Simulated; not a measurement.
# AlGaAs2: freezing in a mode, part 2 of 2

The task, for AlGaAs2: trace the energy along mode 4.

DFT LDA, scalar-relativistic, plane waves, PAW.

## Step 7: Point x = 0.050 Å

input.yaml reads:

```yaml
crystal:
  lattice:
    - [2.0056614335, 1.1579691685, 6.5458783057]
    - [-2.0056614335, 1.1579691685, 6.5458783057]
    - [0.0, -2.3159383371, 6.5458783057]
  atoms:
    - { symbol: Al, position: [1.0120252533, 0.9874925067, 0.99975888] }
    - { symbol: Ga, position: [0.4910967153, 0.5091611847, 0.50012895] }
    - { symbol: As, position: [0.1163675449, 0.1333209351, 0.12484424] }
    - { symbol: As, position: [0.6377336459, 0.6128042141, 0.62526893] }
basis:
  ecutwfc: 420
kpoints:
  mp_grid: { grid: [12, 12, 12] }
hamiltonian:
  xc: lda
scf:
  occupations: { method: gaussian, width: 0.05 }
output:
  forces: true
  stress: true
  eigenvalues: true
  write_density: true
  write_potential: true
  elf: true
  volumetric_format: npy
```

Command:

```sh
$ dft run input.yaml --threads 2 --pin off --max-ram 5120MiB --backend cpu --events-out ev --progress --plain --runs-dir out
```

Output:

```text
Warning: RAYON_NUM_THREADS=2 ignored (pool sized by the plan → 2); use --threads N
basis.fft_grid_basis auto: the FFT boxes are laid along the combinations [[1, -1, 0], [0, 1, 0], [0, -1, 1]] of the cell's own vectors, 4.011, 6.943 and 4.011 Å long. The dense box has 27×48×27 points. Along the cell's own vectors, as sized, it would have 48×48×48, 3.16 times as many. basis.fft_grid_basis: typed keeps the cell's own vectors: state it where this run's energies or levels are differenced outside the engine with another run's, or held beside a run that keeps those vectors. Those combinations have planes normal to reciprocal vector 3, as the cell's own vectors have. Each planar average written beside output.write_density, output.write_potential has a row for each plane of the box: 27. The volumetric files lie along those combinations, not along the cell's own vectors: a cube or XSF file states them, and fields.json those of NumPy files.
[... 8 set-up lines as earlier in the session ...]
Crystal: 4 atoms, lattice volume = 91.217 Å³
Basis set: ecut = 420 eV, 1779 PW (Γ), FFT grids on a1−a2, a2, −a2+a3
Bands: 28, of which v1, the nominal top of the filled ones, is band 23 counted from 1 (22 counted from 0)
[... 2 set-up lines as earlier in the session ...]
k-points: 868 of 1728 (time reversal used)
[... 13 set-up lines as earlier in the session ...]
SCF iter   1: F=—  HF=-13768.759906 eV  |F-HF|=—  |Δ(HF+E_count)|=         —  Δρ=4.67e-3  dr2=1.66e-2  ethr=1.77e-3  ⟨swp⟩=6.2  Hψ=106374  notcnv=0
preconditioner: auto → Resta (q_TF=auto, 2.434 Å⁻¹)  ε∞=3.5  [insulator: Δε(μ)=0.646 eV  Ē_g=12.537 eV  σ=0.050 eV  W_gap=1.00  n_scr=28 (ndim 8)  ℏωp=19.8 eV  f_vac=0.039  D(μ)=0.00/eV (n_scr^D=0)  ε∞_Penn≈3.5]
SCF iter   2: F=—  HF=-13768.754649 eV  |F-HF|=—  |Δ(HF+E_count)|=   5.26e-3  Δρ=2.64e-3  dr2=4.08e-3  ethr=3.61e-5  ⟨swp⟩=1.1  Hψ=31327  notcnv=0  defer=61
SCF iter   3: F=—  HF=-13768.754103 eV  |F-HF|=—  |Δ(HF+E_count)|=   5.46e-4  Δρ=5.93e-4  dr2=3.36e-4  ethr=8.88e-6  ⟨swp⟩=2.0  Hψ=33478  notcnv=0  defer=61
SCF iter   4: F=—  HF=-13768.754009 eV  |F-HF|=—  |Δ(HF+E_count)|=   9.37e-5  Δρ=2.33e-4  dr2=5.39e-5  ethr=7.31e-7  ⟨swp⟩=2.0  Hψ=34720  notcnv=0  defer=62
SCF iter   5: F=—  HF=-13768.753984 eV  |F-HF|=—  |Δ(HF+E_count)|=   2.55e-5  Δρ=8.11e-5  dr2=7.06e-6  ethr=1.17e-7  ⟨swp⟩=2.0  Hψ=32440  notcnv=0  defer=138
SCF iter   6: F=—  HF=-13768.753986 eV  |F-HF|=—  |Δ(HF+E_count)|=   1.69e-6  Δρ=1.38e-5  dr2=2.32e-7  ethr=1.53e-8  ⟨swp⟩=2.0  Hψ=28603  notcnv=0  defer=155
SCF iter   7: F=-13768.753986 eV  HF=-13768.753986 eV  |F-HF|=2.31e-8  |Δ(HF+E_count)|=   1.94e-8  Δρ=4.25e-6  dr2=1.92e-8  ethr=2.17e-10  ⟨swp⟩=12.1  Hψ=190875  notcnv=0
SCF 1 converged in 7 iterations: F = -13768.753986 eV  dr2 = 1.92e-8
  Residual-converged pass: ⟨swp⟩=1.0  Hψ=27784  notcnv=0  max |occ|·‖R‖ = 7.1e-9 eV (tolerance 1.0e-8 eV)  dr2=1.92e-8  dr2_onsite=2.86e-8  max |Δocc| = 2.9e-32
SCF converged after 7 iterations
Free energy (F): -13768.753986 eV
Harris-Foulkes:  -13768.753986 eV  (|F-HF|=2.31e-8)
Internal energy: -13768.753986 eV  (E = F + TS)
E sigma→0 (E₀):  -13768.753986 eV
Fermi energy:    7.249813 eV
--- Per-component energies (eV) ---
  E_band       = -606.817785
  E_kinetic    = 347.031121
  E_local      = -6415.220028  (includes V_loc(G=0)·N_el)
  E_nonlocal   = -892.610282
  E_hartree    = 3283.305816
  E_xc         = -266.017234
  E_vxc        = -247.060183  (∫ρ·V_xc dr)
  E_paw        = -5864.361020  (= ΣΔE_a)
  E_vpaw       = 34.432303  (= ΣTr[D̂ρ^β])
  E_aug_tail   = -0.000129  (compensation charges beyond the density's cutoff)
  E_ewald      = -3966.816886
  E_core_change = 5.934657  (= ΣΔE_core)
  E_smearing   = -0.000000  (= −TS)
  E_closure    = 0.000000  (closes the sum)
  Σ components = -13768.753986   (vs F -13768.753986, Δ=0.00e0)
--- Forces (eV/Å), atoms counted from 1 ---
  atom   1  Al    -0.02226906    -0.00036693    -0.01498905
  atom   2  Ga     0.04219278    -0.00069968     0.02153830
  atom   3  As     0.04267479     0.00068819     0.05336532
  atom   4  As    -0.06260056     0.00037752    -0.05991513
  max |Σ_I F_I| component: 2.05e-6 eV/Å
--- Stress (GPa, compression-positive) ---
       -2.053339      -0.018178      -0.017315
       -0.018178      -2.031973      -0.004720
       -0.017315      -0.004720      -2.032765
  P = ⅓ Tr σ = -2.0394 GPa (-20.394 kbar)
--- Band table (eV; the first three rows and the last of 868) ---
  k-point 0: bands = ["-28.0933", "-28.0929", "-28.0697", "-28.0693", "-28.0673", "-27.9364", "-27.9243", "-27.9238", "-27.9068", "-27.9057", "-7.8187", "-7.7718", "-7.7703", "-7.7077", "-7.7073", "-5.4111", "-3.8243", "0.7979", "5.9025", "5.9147", "6.8840", "6.9011", "6.9051", "7.5935", "8.6678", "10.8571", "10.8649", "10.8737"]
  k-point 1: bands = ["-28.0933", "-28.0929", "-28.0696", "-28.0693", "-28.0673", "-27.9364", "-27.9243", "-27.9239", "-27.9068", "-27.9057", "-7.8189", "-7.7732", "-7.7691", "-7.7085", "-7.7074", "-5.3426", "-3.7818", "0.8486", "5.3213", "5.8154", "5.9950", "6.7300", "6.7781", "8.4067", "9.1892", "10.7168", "11.1044", "11.1160"]
  k-point 2: bands = ["-28.0932", "-28.0927", "-28.0695", "-28.0693", "-28.0674", "-27.9362", "-27.9244", "-27.9239", "-27.9067", "-27.9056", "-7.8211", "-7.7768", "-7.7644", "-7.7109", "-7.7069", "-5.1415", "-3.6636", "0.9791", "4.3135", "4.7959", "5.6053", "6.3350", "6.4325", "9.1686", "9.8052", "10.4785", "11.4413", "11.7087"]
  k-point 867: bands = ["-28.0933", "-28.0929", "-28.0697", "-28.0693", "-28.0673", "-27.9364", "-27.9243", "-27.9238", "-27.9068", "-27.9057", "-7.8200", "-7.7719", "-7.7703", "-7.7077", "-7.7073", "-4.9343", "-4.6098", "2.7895", "3.4480", "6.1710", "6.1964", "6.4411", "6.4838", "8.3854", "9.1335", "11.4425", "11.5671", "11.6371"]
```

It took 2.3 min on 2 threads of Arm Neoverse V1, shared host; peak memory 1.7 GiB.

Density in a lattice plane of the grid's cell (edges 4.01 and 4.01 Å, at 0.375 of the third edge), which holds As.

Ten even steps from '0' (0.03 e/Å³) to '9' (28.67 e/Å³):
```
000001000000000000000000
000000000000000000000000
000000000000000000000000
000000000000000000000000
000000000000000000000000
000000000000000000000000
000000000000000000000000
000000000000000000000000
000000000000000000000000
000000000000000000000000
000000000000000000000000
000000000000000000000000
000000000000000000000000
110000000000000000000000
232210000000000000000001
356531000000000000000001
369963100000000000000001
148985200000000000000000
014664210000000000000000
001222100000000000000000
```
Columns run along the first of these edges and rows up along the second, over one cell in 24 and 20 even steps from the bottom left corner. Atoms in the plane (fractional): As at (0.12, 0.12).

ELF in the same plane.

Ten even steps from '0' (0.02) to '9' (0.73):
```
888777788877642100013567
788899999887642100001246
678999999987642100000124
357899999987642100000012
235678899887642100000001
123456666666543110000000
122344444444443211111111
223333333333333332222222
444443333333333344444444
666654333333333455666666
778876543333333456788877
888898754333333457899888
888899975433333457999988
667789998643333457999987
434568999864333457999986
322246899986443456899986
322223689987543345789986
522222478887643234578887
753222468887642212357888
876444568877642111235778
```
Columns run along the first of these edges and rows up along the second, over one cell in 24 and 20 even steps from the bottom left corner. Atoms in the plane (fractional): As at (0.12, 0.12).

Both are smooth fields of the valence electrons: close to the nuclei they are not physical.

The highest ELF values outside the cores: 0.92 on the Al–As line, 0.9 Å from Al; 0.77 on the As–Ga line, 1.1 Å from As.

## Step 8: Point x = 0.175 Å

input.yaml reads:

```yaml
crystal:
  lattice:
    - [2.0056614335, 1.1579691685, 6.5458783057]
    - [-2.0056614335, 1.1579691685, 6.5458783057]
    - [0.0, -2.3159383371, 6.5458783057]
  atoms:
    - { symbol: Al, position: [1.0426911865, 0.9568265735, 0.99975888] }
    - { symbol: Ga, position: [0.4685161284, 0.5317417716, 0.50012895] }
    - { symbol: As, position: [0.0951758072, 0.1545126728, 0.12484424] }
    - { symbol: As, position: [0.6688954357, 0.5816424243, 0.62526893] }
basis:
  ecutwfc: 420
kpoints:
  mp_grid: { grid: [12, 12, 12] }
hamiltonian:
  xc: lda
scf:
  occupations: { method: gaussian, width: 0.05 }
output:
  forces: true
  stress: true
  eigenvalues: true
```

Command:

```sh
$ dft run input.yaml --threads 2 --pin off --max-ram 5120MiB --backend cpu --events-out ev --progress --plain --runs-dir out
```

Output, shortened:

```text
[...]
SCF converged after 7 iterations
Free energy (F): -13768.712483 eV
[...]
E sigma→0 (E₀):  -13768.712483 eV
Fermi energy:    7.260982 eV
[...]
--- Forces (eV/Å), atoms counted from 1 ---
  atom   1  Al    -0.08248658    -0.00447941     0.05572992
  atom   2  Ga     0.15254731    -0.00849899     0.09694555
  atom   3  As     0.15843211     0.00831396    -0.02566437
  atom   4  As    -0.22849810     0.00466502    -0.12701034
[...]
--- Stress (GPa, compression-positive) ---
       -2.237257      -0.068232      -0.054381
       -0.068232      -1.971999      -0.058424
       -0.054381      -0.058424      -2.538179
  P = ⅓ Tr σ = -2.2491 GPa (-22.491 kbar)
--- Band table (eV; the first three rows and the last of 868) ---
  k-point 0: bands = ["-28.0995", "-28.0977", "-28.0766", "-28.0728", "-28.0697", "-27.9342", "-27.9227", "-27.9210", "-27.9056", "-27.9021", "-7.8152", "-7.7737", "-7.7682", "-7.7092", "-7.7079", "-5.4006", "-3.8218", "0.8308", "5.9026", "5.9444", "6.8477", "6.8842", "6.9394", "7.5826", [...]
[...]
```

Run time: 91 s. Hardware: 2 threads of Arm Neoverse V1, shared host; peak memory 1.7 GiB.

## Step 9: At x = 0.125 Å

input.yaml reads:

```yaml
crystal:
  lattice:
    - [2.0056614335, 1.1579691685, 6.5458783057]
    - [-2.0056614335, 1.1579691685, 6.5458783057]
    - [0.0, -2.3159383371, 6.5458783057]
  atoms:
    - { symbol: Al, position: [1.0304248132, 0.9690929468, 0.99975888] }
    - { symbol: Ga, position: [0.4775483631, 0.5227095369, 0.50012895] }
    - { symbol: As, position: [0.1036525023, 0.1460359777, 0.12484424] }
    - { symbol: As, position: [0.6564307198, 0.5941071402, 0.62526893] }
basis:
  ecutwfc: 420
kpoints:
  mp_grid: { grid: [12, 12, 12] }
hamiltonian:
  xc: lda
scf:
  occupations: { method: gaussian, width: 0.05 }
output:
  forces: true
  stress: true
  eigenvalues: true
```

Command:

```sh
$ dft run input.yaml --threads 2 --pin off --max-ram 5120MiB --backend cpu --events-out ev --progress --plain --runs-dir out
```

Output, shortened:

```text
[...]
SCF converged after 7 iterations
Free energy (F): -13768.734854 eV
[...]
E sigma→0 (E₀):  -13768.734854 eV
Fermi energy:    7.251334 eV
[...]
--- Forces (eV/Å), atoms counted from 1 ---
  atom   1  Al    -0.05725474    -0.00228562     0.01895670
  atom   2  Ga     0.10719114    -0.00435596     0.05780415
  atom   3  As     0.10981847     0.00427306     0.01550615
  atom   4  As    -0.15975402     0.00236941    -0.09226661
[...]
--- Stress (GPa, compression-positive) ---
       -2.137953      -0.047011      -0.041228
       -0.047011      -2.003542      -0.029641
       -0.041228      -0.029640      -2.277313
  P = ⅓ Tr σ = -2.1396 GPa (-21.396 kbar)
--- Band table (eV; the first three rows and the last of 868) ---
  k-point 0: bands = ["-28.0963", "-28.0952", "-28.0731", "-28.0711", "-28.0681", "-27.9354", "-27.9236", "-27.9224", "-27.9064", "-27.9039", "-7.8170", "-7.7730", "-7.7690", "-7.7085", "-7.7075", "-5.4062", "-3.8232", "0.8133", "5.9005", "5.9307", "6.8753", "6.8915", "6.9143", "7.5884", [...]
[...]
```

It took 92 s on 2 threads of Arm Neoverse V1, shared host; peak memory 1.7 GiB.

## Step 10: Changed: mp_grid.shift [0.5, 0.5, 0.5], occupations.method fermi_dirac, occupations.width 0.15

Changes to input.yaml since step 9:

```diff
@@ -13,3 +13,3 @@
 kpoints:
-  mp_grid: { grid: [12, 12, 12] }
+  mp_grid: { grid: [12, 12, 12], shift: [0.5, 0.5, 0.5] }
 hamiltonian:
@@ -17,6 +17,6 @@
 scf:
-  occupations: { method: gaussian, width: 0.05 }
+  occupations: { method: fermi_dirac, width: 0.15 }
 output:
   forces: true
+  eigenvalues: true
   stress: true
-  eigenvalues: true
```

Command:

```sh
$ dft run input.yaml --threads 2 --pin off --max-ram 5120MiB --backend cpu --events-out ev --progress --plain --runs-dir out
```

Output, shortened:

```text
Warning: RAYON_NUM_THREADS=2 ignored (pool sized by the plan → 2); use --threads N
[...]
band count auto-derived: 29 (N_el = 46.0; filled up to band 23; 28 by the electrons, moments and atoms)
[...]
[... 5 set-up lines as earlier in the session ...]
[...]
Crystal: 4 atoms, lattice volume = 91.217 Å³
Basis set: ecut = 420 eV, 1779 PW (Γ), FFT grids on a1−a3, a2−a3, a3
Bands: 29, of which v1, the nominal top of the filled ones, is band 23 counted from 1 (22 counted from 0)
[... 2 set-up lines as earlier in the session ...]
k-points: 864 of 1728 (time reversal used)
[...]
SCF iter   1: F=—  HF=-13768.741162 eV  |F-HF|=—  |Δ(HF+E_count)|=         —  Δρ=4.67e-3  dr2=1.65e-2  ethr=1.77e-3  ⟨swp⟩=5.8  Hψ=105379  notcnv=0
[...]
SCF iter   7: F=-13768.735319 eV  HF=-13768.735319 eV  |F-HF|=3.98e-8  |Δ(HF+E_count)|=   8.04e-8  Δρ=3.11e-6  dr2=1.37e-8  ethr=2.17e-10  ⟨swp⟩=4.6  Hψ=96507  notcnv=0
[...]
SCF converged after 7 iterations
Free energy (F): -13768.735319 eV
[...]
E sigma→0 (E₀):  -13768.734041 eV
Entropy (-TS):   -0.002555 eV (-0.639 meV/atom)
Fermi energy:    7.483494 eV
[...]
--- Forces (eV/Å), atoms counted from 1 ---
  atom   1  Al    -0.05709641    -0.00228272     0.01973645
  atom   2  Ga     0.10691559    -0.00432552     0.05667031
  atom   3  As     0.10984840     0.00424444     0.01569210
  atom   4  As    -0.15966786     0.00236490    -0.09208735
[...]
--- Stress (GPa, compression-positive) ---
       -2.128092      -0.047394      -0.040753
       -0.047394      -1.994098      -0.029577
       -0.040753      -0.029577      -2.271259
  P = ⅓ Tr σ = -2.1311 GPa (-21.311 kbar)
--- Band table (eV; the first three rows and the last of 864) ---
[...]
```

It took 93 s on 2 threads of Arm Neoverse V1, shared host; peak memory 1.7 GiB.

```
    run     ending        energy change  pressure (GPa)  gap (eV)  force (eV/Å)  cycles  time
 step 9  converged                    0            -2.1      0.67          0.18       7  92 s
variant  converged  +0.2 meV/atom (σ→0)            -2.1      0.77          0.18       7  93 s
```

Changing the k-point mesh and smearing moves the energy by +0.2 meV/atom (σ→0 values), and the gap on the mesh goes from 0.67 to 0.77 eV. More than one kind of setting changed, and this run alone doesn't tell their shares apart. A gap read on a mesh depends on which points the mesh holds, and a coarse mesh shifts the density too.

## Step 11: x = 0.075 Å

input.yaml reads:

```yaml
crystal:
  lattice:
    - [2.0056614335, 1.1579691685, 6.5458783057]
    - [-2.0056614335, 1.1579691685, 6.5458783057]
    - [0.0, -2.3159383371, 6.5458783057]
  atoms:
    - { symbol: Al, position: [1.0181584399, 0.9813593201, 0.99975888] }
    - { symbol: Ga, position: [0.4865805979, 0.5136773021, 0.50012895] }
    - { symbol: As, position: [0.1121291974, 0.1375592826, 0.12484424] }
    - { symbol: As, position: [0.6439660039, 0.6065718561, 0.62526893] }
basis:
  ecutwfc: 420
kpoints:
  mp_grid: { grid: [12, 12, 12] }
hamiltonian:
  xc: lda
scf:
  occupations: { method: gaussian, width: 0.05 }
output:
  forces: true
  stress: true
  eigenvalues: true
```

Command:

```sh
$ dft run input.yaml --threads 2 --pin off --max-ram 5120MiB --backend cpu --events-out ev --progress --plain --runs-dir out
```

Output, shortened:

```text
Warning: RAYON_NUM_THREADS=2 ignored (pool sized by the plan → 2); use --threads N
[...]
[... 5 set-up lines as earlier in the session ...]
[...]
Crystal: 4 atoms, lattice volume = 91.217 Å³
Basis set: ecut = 420 eV, 1779 PW (Γ), FFT grids on a1−a3, a2−a3, a3
Bands: 28, of which v1, the nominal top of the filled ones, is band 23 counted from 1 (22 counted from 0)
[... 2 set-up lines as earlier in the session ...]
k-points: 868 of 1728 (time reversal used)
[...]
SCF iter   1: F=—  HF=-13768.755369 eV  |F-HF|=—  |Δ(HF+E_count)|=         —  Δρ=4.67e-3  dr2=1.65e-2  ethr=1.77e-3  ⟨swp⟩=6.2  Hψ=106343  notcnv=0
[...]
SCF iter   7: F=-13768.749470 eV  HF=-13768.749470 eV  |F-HF|=2.45e-8  |Δ(HF+E_count)|=   2.23e-8  Δρ=4.18e-6  dr2=1.90e-8  ethr=2.17e-10  ⟨swp⟩=4.8  Hψ=95828  notcnv=0
[...]
SCF converged after 7 iterations
Free energy (F): -13768.749470 eV
[...]
E sigma→0 (E₀):  -13768.749470 eV
Fermi energy:    7.248707 eV
[...]
--- Forces (eV/Å), atoms counted from 1 ---
  atom   1  Al    -0.03363576    -0.00082264    -0.00675315
  atom   2  Ga     0.06354169    -0.00157290     0.03034855
  atom   3  As     0.06447003     0.00154618     0.04419153
  atom   4  As    -0.09437728     0.00085020    -0.06778702
[...]
--- Stress (GPa, compression-positive) ---
       -2.073278      -0.027494      -0.025681
       -0.027495      -2.025137      -0.010629
       -0.025681      -0.010629      -2.092409
  P = ⅓ Tr σ = -2.0636 GPa (-20.636 kbar)
--- Band table (eV; the first three rows and the last of 868) ---
[... band rows left out ...]
[...]
```

It took 92 s on 2 threads of Arm Neoverse V1, shared host; peak memory 1.7 GiB.

## Step 12: At x = 0.025 Å

input.yaml reads:

```yaml
crystal:
  lattice:
    - [2.0056614335, 1.1579691685, 6.5458783057]
    - [-2.0056614335, 1.1579691685, 6.5458783057]
    - [0.0, -2.3159383371, 6.5458783057]
  atoms:
    - { symbol: Al, position: [1.0058920666, 0.9936256934, 0.99975888] }
    - { symbol: Ga, position: [0.4956128326, 0.5046450674, 0.50012895] }
    - { symbol: As, position: [0.1206058925, 0.1290825875, 0.12484424] }
    - { symbol: As, position: [0.631501288, 0.619036572, 0.62526893] }
basis:
  ecutwfc: 420
kpoints:
  mp_grid: { grid: [12, 12, 12] }
hamiltonian:
  xc: lda
scf:
  occupations: { method: gaussian, width: 0.05 }
output:
  forces: true
  stress: true
  eigenvalues: true
```

Command:

```sh
$ dft run input.yaml --threads 2 --pin off --max-ram 5120MiB --backend cpu --events-out ev --progress --plain --runs-dir out
```

Output, shortened:

```text
Warning: RAYON_NUM_THREADS=2 ignored (pool sized by the plan → 2); use --threads N
[...]
[... 5 set-up lines as earlier in the session ...]
[...]
Crystal: 4 atoms, lattice volume = 91.217 Å³
Basis set: ecut = 420 eV, 1779 PW (Γ), FFT grids on a1−a3, a2−a3, a3
Bands: 28, of which v1, the nominal top of the filled ones, is band 23 counted from 1 (22 counted from 0)
[... 2 set-up lines as earlier in the session ...]
k-points: 868 of 1728 (time reversal used)
[...]
SCF iter   1: F=—  HF=-13768.762618 eV  |F-HF|=—  |Δ(HF+E_count)|=         —  Δρ=4.68e-3  dr2=1.67e-2  ethr=1.77e-3  ⟨swp⟩=6.1  Hψ=106258  notcnv=0
[...]
SCF iter   7: F=-13768.756683 eV  HF=-13768.756683 eV  |F-HF|=2.30e-8  |Δ(HF+E_count)|=   1.82e-8  Δρ=4.28e-6  dr2=1.94e-8  ethr=2.17e-10  ⟨swp⟩=4.9  Hψ=96187  notcnv=0
[...]
SCF converged after 7 iterations
Free energy (F): -13768.756683 eV
[...]
E sigma→0 (E₀):  -13768.756683 eV
Fermi energy:    7.250952 eV
[...]
--- Forces (eV/Å), atoms counted from 1 ---
  atom   1  Al    -0.01108899    -0.00009069    -0.01997698
  atom   2  Ga     0.02104510    -0.00017498     0.01619958
  atom   3  As     0.02124455     0.00017227     0.05891681
  atom   4  As    -0.03120383     0.00009430    -0.05513963
[...]
--- Stress (GPa, compression-positive) ---
       -2.041432      -0.009043      -0.008716
       -0.009043      -2.036103      -0.001177
       -0.008716      -0.001177      -1.996545
  P = ⅓ Tr σ = -2.0247 GPa (-20.247 kbar)
--- Band table (eV; the first three rows and the last of 868) ---
[... band rows left out ...]
[...]
```

Run time: 92 s. Hardware: 2 threads of Arm Neoverse V1, shared host; peak memory 1.7 GiB.

## Step 13: The scan collected

The scan, with free energies counted from the undisturbed cell:

```
 x (Å)  ΔE (meV/cell)  force along the mode (eV/Å)  pressure (GPa)  gap on the mesh (eV)
-0.200           59.3                        0.611            -2.3                  0.62
-0.100           14.5                        0.292            -2.1                  0.68
 0.000            0.0                        0.000            -2.0                  0.69
 0.025            0.9                       -0.072            -2.0                  0.69
 0.050            3.6                       -0.144            -2.0                  0.69
 0.075            8.1                       -0.217            -2.1                  0.69
 0.125           22.7                       -0.369            -2.1                  0.67
 0.150           32.9                       -0.447            -2.2                  0.66
 0.175           45.1                       -0.528            -2.2                  0.64
```

Not run, since symmetry makes them alike: 0.200 repeats -0.200, -0.150 repeats 0.150, 0.100 repeats -0.100, -0.050 repeats 0.050. Energy, pressure and gap are the same there.

## Step 14: Results

What follows sums up all 2 parts.

| quantity | value |
| --- | --- |
| harmonic wavenumber of the mode | 67 cm⁻¹ |
| the same from the force at an amplitude of 0.025 Å | 67 cm⁻¹ |
| step 10, run with mp_grid.shift [0.5, 0.5, 0.5], occupations.method fermi_dirac, occupations.width 0.15 (against step 9) | +0.2 meV/atom; the gap on the mesh goes from 0.67 to 0.77 eV |

**Reading.** The force at the smallest amplitude gives 67 cm⁻¹ against 67 cm⁻¹ from the phonon run, so the curve is close to a parabola there. The undisturbed cell stays the lowest of the sampled points. The gap on the mesh stays between 0.62 and 0.69 eV.
